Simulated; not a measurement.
# AlGeH₅ (singlet): B2PLYP, RKS PBE0, RPA-PBE over a scan of the distance Ge1–Al2, cc-pVDZ

Aim: run AlGeH₅ (singlet) with these functionals over a scan of the distance Ge1–Al2, and hold them against the top wave-function level at the same points.

The runs use an electronic-structure code, Gaussian basis; cc-pVDZ, all electrons in the functionals, frozen cores in the correlation of double hybrids and RPA.

Plan: B2PLYP, RKS PBE0, RPA-PBE, at 1.938 Å; 2.286 Å; 2.479 Å; 2.690 Å; 2.982 Å; 3.438 Å; 4.053 Å; 4.687 Å; 5.478 Å; 6.667 Å; 8.244 Å (not every functional at every point).

19 further runs of the same task are left out: 2 for a mislabelled method, 11 that didn't finish, 6 set aside as unsound or not needed.

## Step 1: The geometry

The geometry derives from a PBE0/def2-TZVP stationary point (not a proven minimum). One bond is set to the value named and the two fragments are kept rigid. No spin-orbit coupling is included. The filled d shell of Ge may be among the frozen orbitals whatever the setting's name suggests; the logs give the count.

7 atoms, charge 0, spin multiplicity 1.

Atoms are counted from 1 here; the program's logs count them from 0.

Bond lengths: Ge1–Al2 2.479 Å, Ge1–H3 1.541 Å, Ge1–H4 1.543 Å, Ge1–H5 1.543 Å, Al2–H6 1.588 Å, Al2–H7 1.588 Å. Angles: Al2–Ge1–H3 113.9°, Al2–Ge1–H4 111.3°, Al2–Ge1–H5 111.3°, H3–Ge1–H4 106.9°, H3–Ge1–H5 106.9°, H4–Ge1–H5 106.0°, Ge1–Al2–H6 121.3°, Ge1–Al2–H7 119.4°, H6–Al2–H7 119.3°.

No dispersion term is added.

The geometry shown and the zero of energy belong to the point 2.479 Å. The yardstick, RCCSDT(Q), and other wave-function levels (R restricted, U unrestricted, valence and pair active spaces) come from earlier runs.

## Step 2: B2PLYP, 1.938 Å

Contents of in.yaml:

```yaml
crystal:
  periodic: [false, false, false]
  atoms:
    - {symbol: Ge, position_ang: [0.000000, 0.000907, 0.535572]}
    - {symbol: Al, position_ang: [0.000000, 0.001005, -1.402428]}
    - {symbol: H, position_ang: [0.000000, 1.409033, 1.160506]}
    - {symbol: H, position_ang: [1.232737, -0.738743, 1.096643]}
    - {symbol: H, position_ang: [-1.232737, -0.738743, 1.096643]}
    - {symbol: H, position_ang: [0.000000, 1.358155, -2.226457]}
    - {symbol: H, position_ang: [0.000000, -1.381934, -2.183186]}
basis:
  gaussian: {orbitals: cc-pVDZ}
hamiltonian: {xc: {name: B2PLYP}}
correlation: {electrons: outside_noble_gas}
```

On the command line:

```bash
dft run in.yaml --threads 1 --pin off --events-out ev --progress --plain --max-ram 2393MiB
```

What it wrote, shortened:

```text
Functional definition: B2PLYP
  name "B2PLYP"
  cite "Grimme, J. Chem. Phys. 124, 034108 (2006) doi:10.1063/1.2148954"
  cite "Becke, Phys. Rev. A 38, 3098 (1988) doi:10.1103/PhysRevA.38.3098"
  cite "Lee, Yang & Parr, Phys. Rev. B 37, 785 (1988) doi:10.1103/PhysRevB.37.785"
[...]
719 factors; integrals over basis functions are off by at most 8.8e-4 eV
[...]
mean field -63175.87809331 eV, -2321.6706977809 hartree, gradient 3.7e-6 eV, S^2 0.000000; 0 other end points of the search recorded, 0 dependent functions left out
19 core orbitals not correlated: weight in the atoms' cores, before any rotation towards them, 0.999 or more for the frozen orbitals, at most 0.000 for the correlated occupied ones
reference -63175.87826097 eV, -2321.6707039424 hartree; 6, 6 occupied and 45, 45 virtual orbitals, 719 factors
second order -5.92327742 eV of doubles, -0.00000000 eV of singles
Total energy: -63177.47754587 eV, -2321.7294765785 hartree
```

It took 1.2 s on 1 thread of AMD EPYC 9R45, shared host.

## Step 3: B2PLYP, 2.286 Å

Contents of in.yaml:

```yaml
crystal:
  periodic: [false, false, false]
  atoms:
    - {symbol: Ge, position_ang: [0.000000, 0.000902, 0.631988]}
    - {symbol: Al, position_ang: [0.000000, 0.001018, -1.654012]}
    - {symbol: H, position_ang: [0.000000, 1.409028, 1.256922]}
    - {symbol: H, position_ang: [1.232737, -0.738748, 1.193059]}
    - {symbol: H, position_ang: [-1.232737, -0.738748, 1.193059]}
    - {symbol: H, position_ang: [0.000000, 1.358168, -2.478041]}
    - {symbol: H, position_ang: [0.000000, -1.381921, -2.434770]}
basis:
  gaussian: {orbitals: cc-pVDZ}
hamiltonian: {xc: {name: B2PLYP}}
correlation: {electrons: outside_noble_gas}
```

Launched as before.

What it wrote, shortened:

```text
Functional definition: B2PLYP
  name "B2PLYP"
  cite "Grimme, J. Chem. Phys. 124, 034108 (2006) doi:10.1063/1.2148954"
  cite "Becke, Phys. Rev. A 38, 3098 (1988) doi:10.1103/PhysRevA.38.3098"
  cite "Lee, Yang & Parr, Phys. Rev. B 37, 785 (1988) doi:10.1103/PhysRevB.37.785"
[...]
721 factors; integrals over basis functions are off by at most 9.5e-4 eV
[...]
mean field -63178.16958390 eV, -2321.7549085071 hartree, gradient 3.5e-6 eV, S^2 0.000000; 0 other end points of the search recorded, 0 dependent functions left out
19 core orbitals not correlated: weight in the atoms' cores, before any rotation towards them, 0.999 or more for the frozen orbitals, at most 0.001 for the correlated occupied ones
reference -63178.16975537 eV, -2321.7549148083 hartree; 6, 6 occupied and 45, 45 virtual orbitals, 721 factors
second order -5.80524328 eV of doubles, -0.00000000 eV of singles
Total energy: -63179.73717106 eV, -2321.8125162723 hartree
```

Wall time 1.2 s (1 thread of AMD EPYC 9R45, shared host).

## Step 4: B2PLYP, 2.479 Å

Contents of in.yaml:

```yaml
crystal:
  periodic: [false, false, false]
  atoms:
    - {symbol: Ge, position_ang: [0.000000, 0.000899, 0.685381]}
    - {symbol: Al, position_ang: [0.000000, 0.001025, -1.793332]}
    - {symbol: H, position_ang: [0.000000, 1.409025, 1.310315]}
    - {symbol: H, position_ang: [1.232737, -0.738751, 1.246452]}
    - {symbol: H, position_ang: [-1.232737, -0.738751, 1.246452]}
    - {symbol: H, position_ang: [0.000000, 1.358175, -2.617361]}
    - {symbol: H, position_ang: [0.000000, -1.381914, -2.574090]}
basis:
  gaussian: {orbitals: cc-pVDZ}
hamiltonian: {xc: {name: B2PLYP}}
correlation: {electrons: outside_noble_gas}
```

Same command.

What it wrote, shortened:

```text
Functional definition: B2PLYP
  name "B2PLYP"
  cite "Grimme, J. Chem. Phys. 124, 034108 (2006) doi:10.1063/1.2148954"
  cite "Becke, Phys. Rev. A 38, 3098 (1988) doi:10.1103/PhysRevA.38.3098"
  cite "Lee, Yang & Parr, Phys. Rev. B 37, 785 (1988) doi:10.1103/PhysRevB.37.785"
[...]
721 factors; integrals over basis functions are off by at most 9.8e-4 eV
[...]
mean field -63178.40421316 eV, -2321.7635309733 hartree, gradient 3.4e-6 eV, S^2 0.000000; 0 other end points of the search recorded, 0 dependent functions left out
19 core orbitals not correlated: weight in the atoms' cores, before any rotation towards them, 0.999 or more for the frozen orbitals, at most 0.001 for the correlated occupied ones
reference -63178.40438679 eV, -2321.7635373540 hartree; 6, 6 occupied and 45, 45 virtual orbitals, 721 factors
second order -5.77894238 eV of doubles, -0.00000000 eV of singles
Total energy: -63179.96470123 eV, -2321.8208778521 hartree
```

Wall time 1.2 s (1 thread of AMD EPYC 9R45, shared host).

## Step 5: B2PLYP, 2.690 Å

Contents of in.yaml:

```yaml
crystal:
  periodic: [false, false, false]
  atoms:
    - {symbol: Ge, position_ang: [0.000000, 0.000896, 0.743920]}
    - {symbol: Al, position_ang: [0.000000, 0.001033, -1.946080]}
    - {symbol: H, position_ang: [0.000000, 1.409022, 1.368854]}
    - {symbol: H, position_ang: [1.232737, -0.738754, 1.304991]}
    - {symbol: H, position_ang: [-1.232737, -0.738754, 1.304991]}
    - {symbol: H, position_ang: [0.000000, 1.358183, -2.770109]}
    - {symbol: H, position_ang: [0.000000, -1.381906, -2.726838]}
basis:
  gaussian: {orbitals: cc-pVDZ}
hamiltonian: {xc: {name: B2PLYP}}
correlation: {electrons: outside_noble_gas}
```

Same command.

What it wrote, shortened:

```text
Functional definition: B2PLYP
  name "B2PLYP"
  cite "Grimme, J. Chem. Phys. 124, 034108 (2006) doi:10.1063/1.2148954"
  cite "Becke, Phys. Rev. A 38, 3098 (1988) doi:10.1103/PhysRevA.38.3098"
  cite "Lee, Yang & Parr, Phys. Rev. B 37, 785 (1988) doi:10.1103/PhysRevB.37.785"
[...]
721 factors; integrals over basis functions are off by at most 1.0e-3 eV
[...]
mean field -63178.28710773 eV, -2321.7592274281 hartree, gradient 8.9e-6 eV, S^2 0.000000; 0 other end points of the search recorded, 0 dependent functions left out
19 core orbitals not correlated: weight in the atoms' cores, before any rotation towards them, 0.999 or more for the frozen orbitals, at most 0.001 for the correlated occupied ones
reference -63178.28728367 eV, -2321.7592338937 hartree; 6, 6 occupied and 45, 45 virtual orbitals, 721 factors
second order -5.77327606 eV of doubles, -0.00000000 eV of singles
Total energy: -63179.84606821 eV, -2321.8165181688 hartree
```

It took 1.2 s on 1 thread of AMD EPYC 9R45, shared host.

From 2.479 Å: +2.7 kcal/mol.

## Step 6: B2PLYP, 2.982 Å

Contents of in.yaml:

```yaml
crystal:
  periodic: [false, false, false]
  atoms:
    - {symbol: Ge, position_ang: [0.000000, 0.000892, 0.824822]}
    - {symbol: Al, position_ang: [0.000000, 0.001043, -2.157178]}
    - {symbol: H, position_ang: [0.000000, 1.409018, 1.449756]}
    - {symbol: H, position_ang: [1.232737, -0.738758, 1.385893]}
    - {symbol: H, position_ang: [-1.232737, -0.738758, 1.385893]}
    - {symbol: H, position_ang: [0.000000, 1.358193, -2.981207]}
    - {symbol: H, position_ang: [0.000000, -1.381896, -2.937936]}
basis:
  gaussian: {orbitals: cc-pVDZ}
hamiltonian: {xc: {name: B2PLYP}}
correlation: {electrons: outside_noble_gas}
```

Launched as before.

What it wrote, shortened:

```text
Functional definition: B2PLYP
  name "B2PLYP"
  cite "Grimme, J. Chem. Phys. 124, 034108 (2006) doi:10.1063/1.2148954"
  cite "Becke, Phys. Rev. A 38, 3098 (1988) doi:10.1103/PhysRevA.38.3098"
  cite "Lee, Yang & Parr, Phys. Rev. B 37, 785 (1988) doi:10.1103/PhysRevB.37.785"
[...]
721 factors; integrals over basis functions are off by at most 1.0e-3 eV
[...]
mean field -63177.82669386 eV, -2321.7423075305 hartree, gradient 7.7e-6 eV, S^2 0.000000; 0 other end points of the search recorded, 0 dependent functions left out
19 core orbitals not correlated: weight in the atoms' cores, before any rotation towards them, 0.999 or more for the frozen orbitals, at most 0.001 for the correlated occupied ones
reference -63177.82687293 eV, -2321.7423141112 hartree; 6, 6 occupied and 45, 45 virtual orbitals, 721 factors
second order -5.79987921 eV of doubles, -0.00000000 eV of singles
Total energy: -63179.39284032 eV, -2321.7998623512 hartree
```

Wall time 1.2 s (1 thread of AMD EPYC 9R45, shared host).

From 2.479 Å: +13.2 kcal/mol.

## Step 7: B2PLYP, 3.438 Å

Contents of in.yaml:

```yaml
crystal:
  periodic: [false, false, false]
  atoms:
    - {symbol: Ge, position_ang: [0.000000, 0.000885, 0.951161]}
    - {symbol: Al, position_ang: [0.000000, 0.001060, -2.486839]}
    - {symbol: H, position_ang: [0.000000, 1.409011, 1.576095]}
    - {symbol: H, position_ang: [1.232737, -0.738765, 1.512232]}
    - {symbol: H, position_ang: [-1.232737, -0.738765, 1.512232]}
    - {symbol: H, position_ang: [0.000000, 1.358210, -3.310868]}
    - {symbol: H, position_ang: [0.000000, -1.381879, -3.267597]}
basis:
  gaussian: {orbitals: cc-pVDZ}
magnetization: {spin_polarized: true, initial_magnetization: 0}
hamiltonian: {xc: {name: B2PLYP}}
correlation: {electrons: outside_noble_gas}
```

Launched as before.

What it wrote, shortened:

```text
Functional definition: B2PLYP
  name "B2PLYP"
  cite "Grimme, J. Chem. Phys. 124, 034108 (2006) doi:10.1063/1.2148954"
  cite "Becke, Phys. Rev. A 38, 3098 (1988) doi:10.1103/PhysRevA.38.3098"
  cite "Lee, Yang & Parr, Phys. Rev. B 37, 785 (1988) doi:10.1103/PhysRevB.37.785"
[...]
721 factors; integrals over basis functions are off by at most 1.0e-3 eV
[...]
mean field -63176.91862180 eV, -2321.7089364978 hartree, gradient 1.7e-6 eV, S^2 0.000000; 2 other end points of the search recorded, 0 dependent functions left out
19 core orbitals not correlated: weight in the atoms' cores, before any rotation towards them, 0.999 or more for the frozen orbitals, at most 0.001 for the correlated occupied ones
reference -63176.91880583 eV, -2321.7089432605 hartree; 6, 6 occupied and 45, 45 virtual orbitals, 721 factors
second order -5.91938895 eV of doubles, -0.00000000 eV of singles
Total energy: -63178.51704084 eV, -2321.7676773140 hartree
```

Wall time 1.9 s (1 thread of AMD EPYC 9R45, shared host).

From the report: ⟨S²⟩ of the determinant 0.000 (pure singlet: 0.00).

From 2.479 Å: +33.4 kcal/mol.

## Step 8: B2PLYP, 4.053 Å

Contents of in.yaml:

```yaml
crystal:
  periodic: [false, false, false]
  atoms:
    - {symbol: Ge, position_ang: [0.000000, 0.000877, 1.121553]}
    - {symbol: Al, position_ang: [0.000000, 0.001083, -2.931447]}
    - {symbol: H, position_ang: [0.000000, 1.409003, 1.746487]}
    - {symbol: H, position_ang: [1.232737, -0.738773, 1.682624]}
    - {symbol: H, position_ang: [-1.232737, -0.738773, 1.682624]}
    - {symbol: H, position_ang: [0.000000, 1.358233, -3.755476]}
    - {symbol: H, position_ang: [0.000000, -1.381856, -3.712205]}
basis:
  gaussian: {orbitals: cc-pVDZ}
magnetization: {spin_polarized: true, initial_magnetization: 0}
hamiltonian: {xc: {name: B2PLYP}}
correlation: {electrons: outside_noble_gas}
```

Launched as before.

What it wrote, shortened:

```text
Functional definition: B2PLYP
  name "B2PLYP"
  cite "Grimme, J. Chem. Phys. 124, 034108 (2006) doi:10.1063/1.2148954"
  cite "Becke, Phys. Rev. A 38, 3098 (1988) doi:10.1103/PhysRevA.38.3098"
  cite "Lee, Yang & Parr, Phys. Rev. B 37, 785 (1988) doi:10.1103/PhysRevB.37.785"
[...]
721 factors; integrals over basis functions are off by at most 1.1e-3 eV
[...]
mean field -63176.06368689 eV, -2321.6775182191 hartree, gradient 2.8e-6 eV, S^2 0.627874; 3 other end points of the search recorded, 0 dependent functions left out
19 core orbitals not correlated: weight in the atoms' cores, before any rotation towards them, 0.999 or more for the frozen orbitals, at most 0.001 for the correlated occupied ones
reference -63176.06387810 eV, -2321.6775252460 hartree; 6, 6 occupied and 45, 45 virtual orbitals, 721 factors
second order -5.30905477 eV of doubles, -0.00000000 eV of singles
Total energy: -63177.49732288 eV, -2321.7302033703 hartree
```

Wall time 3.7 s (1 thread of AMD EPYC 9R45, shared host).

From the report: ⟨S²⟩ of the determinant 0.628 (pure singlet: 0.00). The determinant is far from a pure spin state, so its energy mixes those of several spin states (harmless only where they are near-degenerate, as at dissociation).

From 2.479 Å: +56.9 kcal/mol.

## Step 9: B2PLYP, 4.687 Å

Contents of in.yaml:

```yaml
crystal:
  periodic: [false, false, false]
  atoms:
    - {symbol: Ge, position_ang: [0.000000, 0.000868, 1.297209]}
    - {symbol: Al, position_ang: [0.000000, 0.001106, -3.389791]}
    - {symbol: H, position_ang: [0.000000, 1.408994, 1.922143]}
    - {symbol: H, position_ang: [1.232737, -0.738782, 1.858280]}
    - {symbol: H, position_ang: [-1.232737, -0.738782, 1.858280]}
    - {symbol: H, position_ang: [0.000000, 1.358256, -4.213820]}
    - {symbol: H, position_ang: [0.000000, -1.381833, -4.170549]}
basis:
  gaussian: {orbitals: cc-pVDZ}
magnetization: {spin_polarized: true, initial_magnetization: 0}
hamiltonian: {xc: {name: B2PLYP}}
correlation: {electrons: outside_noble_gas}
```

Same command.

What it wrote, shortened:

```text
Functional definition: B2PLYP
  name "B2PLYP"
  cite "Grimme, J. Chem. Phys. 124, 034108 (2006) doi:10.1063/1.2148954"
  cite "Becke, Phys. Rev. A 38, 3098 (1988) doi:10.1103/PhysRevA.38.3098"
  cite "Lee, Yang & Parr, Phys. Rev. B 37, 785 (1988) doi:10.1103/PhysRevB.37.785"
[...]
721 factors; integrals over basis functions are off by at most 1.1e-3 eV
[...]
mean field -63175.81429140 eV, -2321.6683531039 hartree, gradient 2.0e-6 eV, S^2 0.908536; 5 other end points of the search recorded, 0 dependent functions left out
19 core orbitals not correlated: weight in the atoms' cores, before any rotation towards them, 0.999 or more for the frozen orbitals, at most 0.001 for the correlated occupied ones
reference -63175.81449156 eV, -2321.6683604597 hartree; 6, 6 occupied and 45, 45 virtual orbitals, 721 factors
second order -5.08611932 eV of doubles, -0.00000000 eV of singles
Total energy: -63177.18774377 eV, -2321.7188265478 hartree
```

Wall time 4.1 s (1 thread of AMD EPYC 9R45, shared host).

From the report: ⟨S²⟩ of the determinant 0.909 (pure singlet: 0.00). The determinant is far from a pure spin state, so its energy mixes those of several spin states (harmless only where they are near-degenerate, as at dissociation).

From 2.479 Å: +64.0 kcal/mol.

## Step 10: B2PLYP, 5.478 Å

Contents of in.yaml:

```yaml
crystal:
  periodic: [false, false, false]
  atoms:
    - {symbol: Ge, position_ang: [0.000000, 0.000857, 1.516363]}
    - {symbol: Al, position_ang: [0.000000, 0.001135, -3.961637]}
    - {symbol: H, position_ang: [0.000000, 1.408983, 2.141297]}
    - {symbol: H, position_ang: [1.232737, -0.738793, 2.077434]}
    - {symbol: H, position_ang: [-1.232737, -0.738793, 2.077434]}
    - {symbol: H, position_ang: [0.000000, 1.358285, -4.785666]}
    - {symbol: H, position_ang: [0.000000, -1.381804, -4.742395]}
basis:
  gaussian: {orbitals: cc-pVDZ}
magnetization: {spin_polarized: true, initial_magnetization: 0}
hamiltonian: {xc: {name: B2PLYP}}
correlation: {electrons: outside_noble_gas}
```

Launched as before.

What it wrote, shortened:

```text
Functional definition: B2PLYP
  name "B2PLYP"
  cite "Grimme, J. Chem. Phys. 124, 034108 (2006) doi:10.1063/1.2148954"
  cite "Becke, Phys. Rev. A 38, 3098 (1988) doi:10.1103/PhysRevA.38.3098"
  cite "Lee, Yang & Parr, Phys. Rev. B 37, 785 (1988) doi:10.1103/PhysRevB.37.785"
[...]
721 factors; integrals over basis functions are off by at most 1.1e-3 eV
[...]
mean field -63175.73967022 eV, -2321.6656108262 hartree, gradient 1.6e-6 eV, S^2 0.988117; 4 other end points of the search recorded, 0 dependent functions left out
19 core orbitals not correlated: weight in the atoms' cores, before any rotation towards them, 0.999 or more for the frozen orbitals, at most 0.001 for the correlated occupied ones
reference -63175.73988135 eV, -2321.6656185853 hartree; 6, 6 occupied and 45, 45 virtual orbitals, 721 factors
second order -5.02954957 eV of doubles, -0.00000000 eV of singles
Total energy: -63177.09785974 eV, -2321.7155233704 hartree
```

It took 3.6 s on 1 thread of AMD EPYC 9R45, shared host.

From the report: ⟨S²⟩ of the determinant 0.988 (pure singlet: 0.00). The determinant is far from a pure spin state, so its energy mixes those of several spin states (harmless only where they are near-degenerate, as at dissociation).

From 2.479 Å: +66.1 kcal/mol.

## Step 11: B2PLYP, 6.667 Å

Contents of in.yaml:

```yaml
crystal:
  periodic: [false, false, false]
  atoms:
    - {symbol: Ge, position_ang: [0.000000, 0.000840, 1.845787]}
    - {symbol: Al, position_ang: [0.000000, 0.001179, -4.821213]}
    - {symbol: H, position_ang: [0.000000, 1.408966, 2.470721]}
    - {symbol: H, position_ang: [1.232737, -0.738810, 2.406858]}
    - {symbol: H, position_ang: [-1.232737, -0.738810, 2.406858]}
    - {symbol: H, position_ang: [0.000000, 1.358329, -5.645242]}
    - {symbol: H, position_ang: [0.000000, -1.381760, -5.601971]}
basis:
  gaussian: {orbitals: cc-pVDZ}
magnetization: {spin_polarized: true, initial_magnetization: 0}
hamiltonian: {xc: {name: B2PLYP}}
correlation: {electrons: outside_noble_gas}
```

Launched as before.

What it wrote, shortened:

```text
Functional definition: B2PLYP
  name "B2PLYP"
  cite "Grimme, J. Chem. Phys. 124, 034108 (2006) doi:10.1063/1.2148954"
  cite "Becke, Phys. Rev. A 38, 3098 (1988) doi:10.1103/PhysRevA.38.3098"
  cite "Lee, Yang & Parr, Phys. Rev. B 37, 785 (1988) doi:10.1103/PhysRevB.37.785"
[...]
721 factors; integrals over basis functions are off by at most 1.1e-3 eV
[...]
mean field -63175.72214076 eV, -2321.6649666304 hartree, gradient 1.0e-5 eV, S^2 1.003266; 2 other end points of the search recorded, 0 dependent functions left out
19 core orbitals not correlated: weight in the atoms' cores, before any rotation towards them, 0.999 or more for the frozen orbitals, at most 0.001 for the correlated occupied ones
reference -63175.72235729 eV, -2321.6649745878 hartree; 6, 6 occupied and 45, 45 virtual orbitals, 721 factors
second order -5.01689256 eV of doubles, -0.00000000 eV of singles
Total energy: -63177.07691828 eV, -2321.7147537860 hartree
```

Wall time 3.2 s (1 thread of AMD EPYC 9R45, shared host).

From the report: ⟨S²⟩ of the determinant 1.003 (pure singlet: 0.00). The determinant is far from a pure spin state, so its energy mixes those of several spin states (harmless only where they are near-degenerate, as at dissociation).

From 2.479 Å: +66.6 kcal/mol.

## Step 12: B2PLYP, 8.244 Å

Contents of in.yaml:

```yaml
crystal:
  periodic: [false, false, false]
  atoms:
    - {symbol: Ge, position_ang: [0.000000, 0.013672, 3.512816]}
    - {symbol: Al, position_ang: [0.000000, 0.014091, -4.731184]}
    - {symbol: H, position_ang: [0.000000, 1.421798, 4.137750]}
    - {symbol: H, position_ang: [1.232737, -0.725978, 4.073887]}
    - {symbol: H, position_ang: [-1.232737, -0.725978, 4.073887]}
    - {symbol: H, position_ang: [0.000000, 1.371241, -5.555213]}
    - {symbol: H, position_ang: [0.000000, -1.368848, -5.511942]}
basis:
  gaussian: {orbitals: cc-pVDZ}
magnetization: {spin_polarized: true, initial_magnetization: 0}
hamiltonian: {xc: {name: B2PLYP}}
correlation: {electrons: outside_noble_gas}
```

Same command.

What it wrote, shortened:

```text
Functional definition: B2PLYP
  name "B2PLYP"
  cite "Grimme, J. Chem. Phys. 124, 034108 (2006) doi:10.1063/1.2148954"
  cite "Becke, Phys. Rev. A 38, 3098 (1988) doi:10.1103/PhysRevA.38.3098"
  cite "Lee, Yang & Parr, Phys. Rev. B 37, 785 (1988) doi:10.1103/PhysRevB.37.785"
[...]
721 factors; integrals over basis functions are off by at most 1.1e-3 eV
[...]
mean field -63175.72031805 eV, -2321.6648996470 hartree, gradient 2.6e-6 eV, S^2 1.004183; 2 other end points of the search recorded, 0 dependent functions left out
19 core orbitals not correlated: weight in the atoms' cores, before any rotation towards them, 0.999 or more for the frozen orbitals, at most 0.001 for the correlated occupied ones
reference -63175.72054995 eV, -2321.6649081694 hartree; 6, 6 occupied and 45, 45 virtual orbitals, 721 factors
second order -5.01501660 eV of doubles, -0.00000000 eV of singles
Total energy: -63177.07460444 eV, -2321.7146687539 hartree
```

It took 2.8 s on 1 thread of AMD EPYC 9R45, shared host.

From the report: ⟨S²⟩ of the determinant 1.004 (pure singlet: 0.00). The determinant is far from a pure spin state, so its energy mixes those of several spin states (harmless only where they are near-degenerate, as at dissociation).

From 2.479 Å: +66.6 kcal/mol.

[end of part 1 of 3]
